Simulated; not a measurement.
# AlC5: a trial structure relaxed, part 2 of 4

Aim: relax a trial structure of AlC5 and see where it ends.

DFT PBE, scalar-relativistic, plane waves, PAW.

**4. Coarse relaxation**

input.yaml

```yaml
crystal:
  lattice:
    - [0.0, 3.34464109, 3.34464109]
    - [3.34464109, 0.0, 3.34464109]
    - [3.34464109, 3.34464109, 0.0]
  atoms:
    - { symbol: Al, position: [0.0, 0.0, 0.0] }
    - { symbol: C, position: [0.25, 0.25, 0.25] }
    - { symbol: C, position: [0.62377221, 0.12868336, 0.62377221] }
    - { symbol: C, position: [0.62377221, 0.62377221, 0.12868336] }
    - { symbol: C, position: [0.62377221, 0.62377221, 0.62377221] }
    - { symbol: C, position: [0.12868336, 0.62377221, 0.62377221] }
basis:
  ecutwfc: 420
kpoints:
  mp_grid: { grid: [4, 4, 4] }
hamiltonian:
  xc: pbe
scf:
  occupations: { method: gaussian, width: 0.1 }
  lower_state_search: "off"
output:
  forces: true
  stress: true
  eigenvalues: true
relax:
  adjacent_minimum: "off"
  f_tol: 0.04
  max_steps: 70
  cell: { stress_tol: 0.4 }
```

Started as:

```sh
> dft run input.yaml --threads 1 --pin off --max-ram 2560MiB --backend cpu --events-out ev --progress --plain --runs-dir out
```

Standard output:

```text
Warning: RAYON_NUM_THREADS=1 ignored (pool sized by the plan → 1); use --threads N
Engine: dft, aarch64-unknown-linux-gnu
Pseudopotentials: kind: paw
Pseudopotential: Al, paw, valence charge 3, recommended cutoff 420 eV (normal), Al.paw
Pseudopotential: C, paw, valence charge 4, recommended cutoff 420 eV (normal), C.paw
Functional definition: PBE
  parameter kappa = 0.804
  parameter beta = 0.06672455060314922
  exchange = pbe_x(kappa = kappa, mu = beta*pi^2/3)
  correlation = pbe_c(beta = beta)
Crystal: 6 atoms, lattice volume = 74.830 Å³
Basis set: ecut = 420 eV, 1459 PW (Γ), exchange–correlation on 64×64×64 points (8 copies of the dense FFT grid, shifted against one another)
Bands: 18, of which v1, the nominal top of the filled ones, is band 12 counted from 1 (11 counted from 0)
Symmetry: 24 space group operations
Space group: F-43m (ITA 216), of the structure as read, at distance tolerance 4.2e-5 Å
k-points: 8 of 64 (time reversal used)
Non-local potential: Al, projectors of the file, l = 0: 2, l = 1: 2, l = 2: 1
Non-local potential: C, projectors of the file, l = 0: 2, l = 1: 2, l = 2: 1
PAW form: soft (Blöchl's): semilocal exchange-correlation on the pseudo side does not see the compensation charge
PAW one-centre angular grid: Al, 110 points (default); XC on 64 Gauss nodes
PAW one-centre angular grid: C, 110 points (default); XC on 64 Gauss nodes
Initial density: superposition of atomic densities (neutral atoms: chi_scale 0, normalization atom), corrected by the library's trained network
Initial wavefunctions: pseudopotential atomic-orbital guess
Functional: x = pbe(κ = 0.804, μ = 0.2195149727645171), c = pbe(β = 0.06672455060314922)
SCF iter   1: F=—  HF=-1767.953047 eV  |F-HF|=—  |Δ(HF+E_count)|=         —  Δρ=7.07e-3  dr2=7.42e-2  ethr=1.77e-3  ⟨swp⟩=5.1  Hψ=666  notcnv=0
preconditioner: auto → Kerker (q_TF=auto, 2.241 Å⁻¹)  [metal: Δε(μ)=0.034 eV  Ē_g=7.032 eV  σ=0.100 eV  W_gap=0.18  n_scr=14 (ndim 8)  ℏωp=20.6 eV  f_vac=0.000  D(μ)=5.32/eV (n_scr^D=58)]
SCF iter   2: F=—  HF=-1767.943367 eV  |F-HF|=—  |Δ(HF+E_count)|=   9.68e-3  Δρ=3.61e-3  dr2=2.00e-2  ethr=3.23e-4  ⟨swp⟩=1.0  Hψ=208  notcnv=0
SCF iter   3: F=—  HF=-1767.941348 eV  |F-HF|=—  |Δ(HF+E_count)|=   2.02e-3  Δρ=3.25e-4  dr2=7.50e-5  ethr=8.71e-5  ⟨swp⟩=1.2  Hψ=143  notcnv=0
SCF iter   4: F=—  HF=-1767.941372 eV  |F-HF|=—  |Δ(HF+E_count)|=   2.33e-5  Δρ=6.55e-5  dr2=2.07e-6  ethr=3.26e-7  ⟨swp⟩=2.0  Hψ=220  notcnv=0
SCF iter   5: F=—  HF=-1767.941372 eV  |F-HF|=—  |Δ(HF+E_count)|=   9.94e-8  Δρ=1.53e-5  dr2=1.11e-7  ethr=9.00e-9  ⟨swp⟩=2.1  Hψ=228  notcnv=0
SCF iter   6: F=-1767.941372 eV  HF=-1767.941372 eV  |F-HF|=1.23e-9  |Δ(HF+E_count)|=   2.02e-8  Δρ=2.02e-6  dr2=3.74e-9  ethr=4.35e-10  ⟨swp⟩=4.9  Hψ=480  notcnv=0
SCF 1 converged in 6 iterations: F = -1767.941372 eV  dr2 = 3.74e-9
relax step   1: F+E_penalty+E_count = -1767.94137165 eV  Δ(F+E_penalty+E_count) = +0.000e0 eV  max|allowed force component| = 3.177e-1 eV/Å  Δτ_max = 0.0000 Å  P = -26.236 GPa  Ω = 74.830 Å³  (6 SCF iters, dr2 threshold 1.00e-7 eV, accepted)
Crystal: 6 atoms, lattice volume = 64.405 Å³
Basis set: ecut = 420 eV, 1243 PW (Γ), exchange–correlation on 64×64×64 points (8 copies of the dense FFT grid, shifted against one another)
Initial density: handed on by an earlier stage of this run
Initial wavefunctions: those handed on with the density
iter 1 solved again at ethr=2.98e-4 eV; its pass at ethr=3.10e-3 eV (dr2=6.86e-2 eV) is discarded
SCF iter   1: F=—  HF=-1769.744373 eV  |F-HF|=—  |Δ(HF+E_count)|=         —  Δρ=1.08e-2  dr2=6.88e-2  ethr=2.98e-4  ⟨swp⟩=1.0  Hψ=1023  notcnv=0
preconditioner: auto → Kerker (q_TF=auto, 2.298 Å⁻¹)  [metal: Δε(μ)=0.085 eV  Ē_g=7.775 eV  σ=0.100 eV  W_gap=0.43  n_scr=14 (ndim 8)  ℏωp=22.2 eV  f_vac=0.000  D(μ)=3.65/eV (n_scr^D=26)]
SCF iter   2: F=—  HF=-1769.734404 eV  |F-HF|=—  |Δ(HF+E_count)|=   9.97e-3  Δρ=5.61e-3  dr2=2.22e-2  ethr=2.98e-4  ⟨swp⟩=1.0  Hψ=144  notcnv=0
SCF iter   3: F=—  HF=-1769.729078 eV  |F-HF|=—  |Δ(HF+E_count)|=   5.33e-3  Δρ=9.30e-4  dr2=9.31e-4  ethr=9.67e-5  ⟨swp⟩=2.5  Hψ=230  notcnv=0
SCF iter   4: F=—  HF=-1769.728769 eV  |F-HF|=—  |Δ(HF+E_count)|=   3.09e-4  Δρ=1.51e-4  dr2=2.12e-5  ethr=4.05e-6  ⟨swp⟩=2.2  Hψ=210  notcnv=0
SCF iter   5: F=—  HF=-1769.728765 eV  |F-HF|=—  |Δ(HF+E_count)|=   4.09e-6  Δρ=3.54e-5  dr2=5.45e-7  ethr=9.20e-8  ⟨swp⟩=2.6  Hψ=227  notcnv=0
SCF iter   6: F=-1769.728765 eV  HF=-1769.728765 eV  |F-HF|=1.05e-9  |Δ(HF+E_count)|=   1.10e-7  Δρ=3.24e-6  dr2=5.24e-9  ethr=2.37e-9  ⟨swp⟩=2.0  Hψ=473  notcnv=0
SCF 2 converged in 6 iterations: F = -1769.728765 eV  dr2 = 5.24e-9
relax step   2: F+E_penalty+E_count = -1769.72876491 eV  Δ(F+E_penalty+E_count) = -1.787e0 eV  max|allowed force component| = 1.086e0 eV/Å  Δτ_max = 0.0208 Å  P = -24.533 GPa  Ω = 64.405 Å³  energy of the carried Pulay correction = +1.957e-2 eV  (6 SCF iters, dr2 threshold 6.00e-7 eV, accepted)
Crystal: 6 atoms, lattice volume = 54.985 Å³
Basis set: ecut = 420 eV, 1067 PW (Γ), exchange–correlation on 64×64×64 points (8 copies of the dense FFT grid, shifted against one another)
iter 1 solved again at ethr=1.37e-3 eV; its pass at ethr=3.10e-3 eV (dr2=3.15e-1 eV) is discarded
SCF iter   1: F=—  HF=-1771.833361 eV  |F-HF|=—  |Δ(HF+E_count)|=         —  Δρ=2.33e-2  dr2=3.18e-1  ethr=1.37e-3  ⟨swp⟩=1.0  Hψ=1036  notcnv=0
preconditioner: auto → none  [insulator: Δε(μ)=0.238 eV  Ē_g=8.835 eV  σ=0.100 eV  W_gap=0.87  n_scr=14 (ndim 8)  ℏωp=24.0 eV  f_vac=0.000  D(μ)=1.31/eV (n_scr^D=8)  ε∞_Penn≈8.4]
SCF iter   2: F=—  HF=-1771.768195 eV  |F-HF|=—  |Δ(HF+E_count)|=   6.52e-2  Δρ=6.08e-3  dr2=2.48e-2  ethr=1.37e-3  ⟨swp⟩=3.0  Hψ=265  notcnv=0
SCF iter   3: F=—  HF=-1771.763349 eV  |F-HF|=—  |Δ(HF+E_count)|=   4.85e-3  Δρ=2.92e-3  dr2=3.31e-3  ethr=1.08e-4  ⟨swp⟩=2.2  Hψ=223  notcnv=0
SCF iter   4: F=—  HF=-1771.762908 eV  |F-HF|=—  |Δ(HF+E_count)|=   4.41e-4  Δρ=6.38e-4  dr2=1.01e-4  ethr=1.44e-5  ⟨swp⟩=2.0  Hψ=216  notcnv=0
SCF iter   5: F=—  HF=-1771.762921 eV  |F-HF|=—  |Δ(HF+E_count)|=   1.29e-5  Δρ=3.57e-5  dr2=3.25e-7  ethr=4.38e-7  ⟨swp⟩=2.0  Hψ=231  notcnv=0
SCF iter   6: F=-1771.762921 eV  HF=-1771.762921 eV  |F-HF|=2.63e-9  |Δ(HF+E_count)|=   1.71e-7  Δρ=4.14e-6  dr2=8.43e-9  ethr=1.41e-9  ⟨swp⟩=2.0  Hψ=499  notcnv=0
SCF 3 converged in 6 iterations: F = -1771.762921 eV  dr2 = 8.43e-9
relax step   3: F+E_penalty+E_count = -1771.76292116 eV  Δ(F+E_penalty+E_count) = -2.034e0 eV  max|allowed force component| = 1.908e0 eV/Å  Δτ_max = 0.0736 Å  P = -16.688 GPa  Ω = 54.985 Å³  energy of the carried Pulay correction = +3.997e-2 eV  (6 SCF iters, dr2 threshold 6.00e-7 eV, accepted)
[... from here on, the SCF cycles and remarks between the steps are left out ...]
relax step   4: F+E_penalty+E_count = -1773.72862735 eV  Δ(F+E_penalty+E_count) = -1.966e0 eV  max|allowed force component| = 1.361e0 eV/Å  Δτ_max = 0.1496 Å  P = +10.746 GPa  Ω = 46.527 Å³  energy of the carried Pulay correction = +6.099e-2 eV  (8 SCF iters, dr2 threshold 6.00e-7 eV, accepted)
relax step   5: F+E_penalty+E_count = -1773.02890049 eV  Δ(F+E_penalty+E_count) = +6.997e-1 eV  max|allowed force component| = 4.611e0 eV/Å  Δτ_max = 0.1907 Å  P = +43.774 GPa  Ω = 46.914 Å³  energy of the carried Pulay correction = +5.997e-2 eV  (7 SCF iters, dr2 threshold 6.00e-7 eV, rejected (line search))
relax step   6: F+E_penalty+E_count = -1774.35014000 eV  Δ(F+E_penalty+E_count) = -6.215e-1 eV  max|allowed force component| = 1.036e0 eV/Å  Δτ_max = 0.0643 Å  P = +2.383 GPa  Ω = 50.430 Å³  energy of the carried Pulay correction = +5.094e-2 eV  (8 SCF iters, accepted)
relax step   7: F+E_penalty+E_count = -1774.46972527 eV  Δ(F+E_penalty+E_count) = -1.196e-1 eV  max|allowed force component| = 1.049e0 eV/Å  Δτ_max = 0.0993 Å  P = +3.465 GPa  Ω = 54.680 Å³  energy of the carried Pulay correction = +4.068e-2 eV  (6 SCF iters, dr2 threshold 6.00e-7 eV, accepted)
relax step   8: F+E_penalty+E_count = -1774.57516088 eV  Δ(F+E_penalty+E_count) = -1.054e-1 eV  max|allowed force component| = 2.541e-2 eV/Å  Δτ_max = 0.0345 Å  P = -0.306 GPa  Ω = 53.949 Å³  energy of the carried Pulay correction = +4.240e-2 eV  (6 SCF iters, dr2 threshold 6.00e-7 eV, accepted)
relax step   9: F+E_penalty+E_count = -1774.56049244 eV  Δ(F+E_penalty+E_count) = +1.467e-2 eV  max|allowed force component| = 2.354e-2 eV/Å  Δτ_max = 0.0000 Å  P = -0.689 GPa  Ω = 53.949 Å³  stress off target by 6.89e-1 GPa  SCF on the basis re-selected at this cell (its energy is not comparable with the rows above)  (6 SCF iters)
relax step  10: F+E_penalty+E_count = -1774.56262985 eV  Δ(F+E_penalty+E_count) = -2.137e-3 eV  max|allowed force component| = 1.033e-3 eV/Å  Δτ_max = 0.0028 Å  P = -0.023 GPa  Ω = 53.572 Å³  energy of the carried Pulay correction = +1.099e-3 eV  (6 SCF iters, dr2 threshold 6.00e-7 eV, accepted)
iter 1 solved again at ethr=7.89e-8 eV; its pass at ethr=3.10e-3 eV (dr2=1.81e-5 eV) is discarded
SCF iter   1: F=—  HF=-1774.561769 eV  |F-HF|=—  |Δ(HF+E_count)|=         —  Δρ=2.99e-5  dr2=7.09e-8  ethr=7.89e-8  ⟨swp⟩=3.4  Hψ=1124  notcnv=0
preconditioner: auto → none  [insulator: Δε(μ)=0.214 eV  Ē_g=10.398 eV  σ=0.100 eV  W_gap=0.66  n_scr=14 (ndim 8)  ℏωp=24.3 eV  f_vac=0.000  D(μ)=2.19/eV (n_scr^D=14)  ε∞_Penn≈6.5]
SCF iter   2: F=—  HF=-1774.561761 eV  |F-HF|=—  |Δ(HF+E_count)|=   7.59e-6  Δρ=1.49e-5  dr2=1.50e-8  ethr=3.08e-10  ⟨swp⟩=2.4  Hψ=252  notcnv=0
iter 3 did not close the SCF: its close was put off for the readings that it lacked (scf_convergence_deferred on its scf_iter line)
SCF iter   3: F=-1774.561761 eV  HF=-1774.561761 eV  |F-HF|=8.43e-10  |Δ(HF+E_count)|=   5.67e-8  Δρ=2.23e-6  dr2=2.05e-9  ethr=6.51e-11  ⟨swp⟩=2.0  Hψ=232  notcnv=0
iter 4 did not close the SCF: its close was put off for the readings that it lacked (scf_convergence_deferred on its scf_iter line)
SCF iter   4: F=-1774.561761 eV  HF=-1774.561761 eV  |F-HF|=6.37e-11  |Δ(HF+E_count)|=  1.31e-10  Δρ=5.48e-7  dr2=4.27e-11  ethr=8.91e-12  ⟨swp⟩=2.6  Hψ=235  notcnv=0
iter 5 did not close the SCF: its close was put off for the readings that it lacked (scf_convergence_deferred on its scf_iter line)
SCF iter   5: F=-1774.561761 eV  HF=-1774.561761 eV  |F-HF|=2.73e-12  |Δ(HF+E_count)|=  7.53e-11  Δρ=1.16e-7  dr2=1.99e-12  ethr=1.00e-12  ⟨swp⟩=1.0  Hψ=144  notcnv=0
iter 6 did not close the SCF: its close was put off for the readings that it lacked (scf_convergence_deferred on its scf_iter line)
SCF iter   6: F=-1774.561761 eV  HF=-1774.561761 eV  |F-HF|=2.27e-13  |Δ(HF+E_count)|=  3.64e-12  Δρ=1.67e-8  dr2=4.63e-14  ethr=1.00e-12  ⟨swp⟩=1.0  Hψ=144  notcnv=0
SCF iter   7: F=-1774.561761 eV  HF=-1774.561761 eV  |F-HF|=6.82e-13  |Δ(HF+E_count)|=  4.55e-13  Δρ=1.85e-9  dr2=2.24e-15  ethr=1.00e-12  ⟨swp⟩=1.0  Hψ=320  notcnv=0
SCF 11 converged in 7 iterations: F = -1774.561761 eV  dr2 = 2.24e-15
relax step  11: F+E_penalty+E_count = -1774.56176116 eV  Δ(F+E_penalty+E_count) = +8.687e-4 eV  max|allowed force component| = 1.057e-3 eV/Å  Δτ_max = 0.0000 Å  P = -0.040 GPa  Ω = 53.572 Å³  stress off target by 4.04e-2 GPa  SCF on the basis re-selected at this cell (its energy is not comparable with the rows above)  (7 SCF iters)
basis re-selected at this cell: Δ(F+E_penalty+E_count) = +8.687e-4 eV, ΔP = -0.017 GPa vs the last step (what re-selecting the basis moved, of the pressure what is left beyond the Pulay correction that the steps carried, after the strain that the cell walked since its last selection, with what the two solves' SCF thresholds leave and, on support functions, any second-order correction that the steps lacked; it is no measure of the basis error at this ecutwfc). This SCF's stress stands 4.04e-2 GPa from its target on what of the cell is left free (relax.cell.stress_tol is 4.00e-1 GPa) and its largest allowed force component is 1.06e-3 eV/Å (relax.f_tol is 4.00e-2 eV/Å): within both
SCF converged after 7 iterations
Free energy (F): -1774.561761 eV
Harris-Foulkes:  -1774.561761 eV  (|F-HF|=6.82e-13)
Internal energy: -1774.550825 eV  (E = F + TS)
E sigma→0 (E₀):  -1774.556293 eV
Entropy (-TS):   -0.010936 eV (-1.823 meV/atom)
Fermi energy:    8.670373 eV
--- Per-component energies (eV) ---
  E_band       = 40.297319
  E_kinetic    = 444.878011
  E_local      = -519.215489  (includes V_loc(G=0)·N_el)
  E_nonlocal   = 147.999478
  E_hartree    = 157.817551
  E_xc         = -274.849133
  E_vxc        = -320.020493  (∫ρ·V_xc dr)
  E_paw        = -956.919244  (= ΣΔE_a)
  E_vpaw       = -28.979312  (= ΣTr[D̂ρ^β])
  E_aug_tail   = 0.000022  (compensation charges beyond the density's cutoff)
  E_ewald      = -774.262020
  E_smearing   = -0.010936  (= −TS)
  E_closure    = 0.000000  (closes the sum)
  Σ components = -1774.561761   (vs F -1774.561761, Δ=0.00e0)
--- Forces (eV/Å), atoms counted from 1 ---
  atom   1  Al     0.00000000    -0.00000000    -0.00000000
  atom   2  C      0.00000000    -0.00000000    -0.00000000
  atom   3  C      0.00105716    -0.00105716     0.00105716
  atom   4  C      0.00105716     0.00105716    -0.00105716
  atom   5  C     -0.00105716    -0.00105716    -0.00105716
  atom   6  C     -0.00105716     0.00105716     0.00105716
  max |Σ_I F_I| component: 1.05e-15 eV/Å
--- Stress (GPa, compression-positive) ---
       -0.040388       0.000000       0.000000
        0.000000      -0.040388      -0.000000
        0.000000      -0.000000      -0.040388
  P = ⅓ Tr σ = -0.0404 GPa (-0.404 kbar)
--- Band table (eV; the first three rows and the last of 8) ---
  k-point 0: bands = ["-12.1255", "-2.5761", "-0.3125", "-0.3125", "-0.3125", "3.1635", "4.6180", "4.6180", "4.6180", "5.9564", "5.9564", "8.9683", "8.9683", "8.9683", "11.4335", "14.7144", "14.7144", "14.7144"]
  k-point 1: bands = ["-11.9786", "-3.4509", "-0.5022", "-0.5022", "-0.1219", "2.8427", "4.6521", "4.6521", "6.0650", "6.0650", "6.5230", "8.2519", "9.7941", "9.7941", "11.0125", "14.5785", "14.5785", "15.8429"]
  k-point 2: bands = ["-11.8195", "-4.0907", "-0.6581", "-0.6581", "-0.5131", "4.1233", "4.1500", "4.1500", "6.9427", "7.4312", "7.9231", "7.9231", "8.8702", "8.8702", "11.0284", "14.4836", "14.4836", "17.2229"]
  k-point 7: bands = ["-11.7253", "-3.7040", "-2.2387", "-1.8490", "2.1668", "3.1243", "3.5087", "4.2968", "6.7280", "8.1441", "8.3554", "8.4910", "9.8227", "10.2613", "11.7847", "13.0671", "14.6189", "15.4097"]
--- Relaxed structure (9 steps of the walk, 8 accepted, 2 SCFs on fresh bases) ---
  F+E_penalty+E_count = -1774.56176116 eV   max|allowed force component| = 1.057e-3 eV/Å   (the final SCF, on the basis selected at the relaxed cell)
  cell:  # Å, volume = 53.5720 Å³
    - [1.560481888566319e-33, 2.992053676151601, 2.992053676151601]
    - [2.992053676151601, -2.3470393824847326e-33, 2.992053676151601]
    - [2.992053676151601, 2.992053676151601, -9.871750722767756e-35]
  atoms:
    - { symbol: Al, position: [-5.413794535871391e-17, -5.1242107166539674e-17, -5.0302040290721937e-17] }
    - { symbol: C, position: [0.24999999999999992, 0.24999999999999992, 0.24999999999999992] }
    - { symbol: C, position: [0.5918085603172074, 0.224574319048377, 0.5918085603172074] }
    - { symbol: C, position: [0.5918085603172074, 0.5918085603172074, 0.224574319048377] }
    - { symbol: C, position: [0.5918085603172075, 0.5918085603172075, 0.5918085603172075] }
    - { symbol: C, position: [0.22457431904837688, 0.5918085603172075, 0.5918085603172076] }
```

Run time: 16 s. Hardware: 1 thread of Arm Neoverse V1, shared host; peak memory 0.3 GiB.

Relaxation path:

| step | energy from step 1 (eV/cell) | largest force component (eV/Å) | pressure (GPa) | volume (Å³) |
| --- | --- | --- | --- | --- |
| 1 | 0.0000 | 0.3177 | -26.24 | 74.83 |
| 2 | -1.7874 | 1.0864 | -24.53 | 64.41 |
| 3 | -3.8215 | 1.9078 | -16.69 | 54.99 |
| 4 | -5.7873 | 1.3615 | 10.75 | 46.53 |
| 5 | -5.0875 | 4.6110 | 43.77 | 46.91 |
| 6 | -6.4088 | 1.0357 | 2.38 | 50.43 |
| 7 | -6.5284 | 1.0495 | 3.46 | 54.68 |
| 8 | -6.6338 | 0.0254 | -0.31 | 53.95 |
| 9 | -6.6191 | 0.0235 | -0.69 | 53.95 |
| 10 | -6.6213 | 0.0010 | -0.02 | 53.57 |
| 11 | -6.6204 | 0.0011 | -0.04 | 53.57 |

Step 1 is the start. Steps 9, 11 each repeat the geometry before them on a plane-wave basis chosen anew, so the energy can jump there without any move. Step 5 was tried and not accepted.

Lengths and angles in the start's conventional setting:

|  | before | after | change |
| --- | --- | --- | --- |
| a (Å) | 6.689 | 5.984 | -10.5 % |
| b (Å) | 6.689 | 5.984 | -10.5 % |
| c (Å) | 6.689 | 5.984 | -10.5 % |
| volume (Å³/atom) | 12.47 | 8.93 | -28.4 % |
| shortest distance (Å) | 2.342 | 1.554 | -33.6 % |
| space group (0.01 Å) | F-43m | F-43m | same |

Forces and stress were held to the start's 24 operations: a distortion of lower symmetry was not tested.

(Part 2 of 4 ends here.)
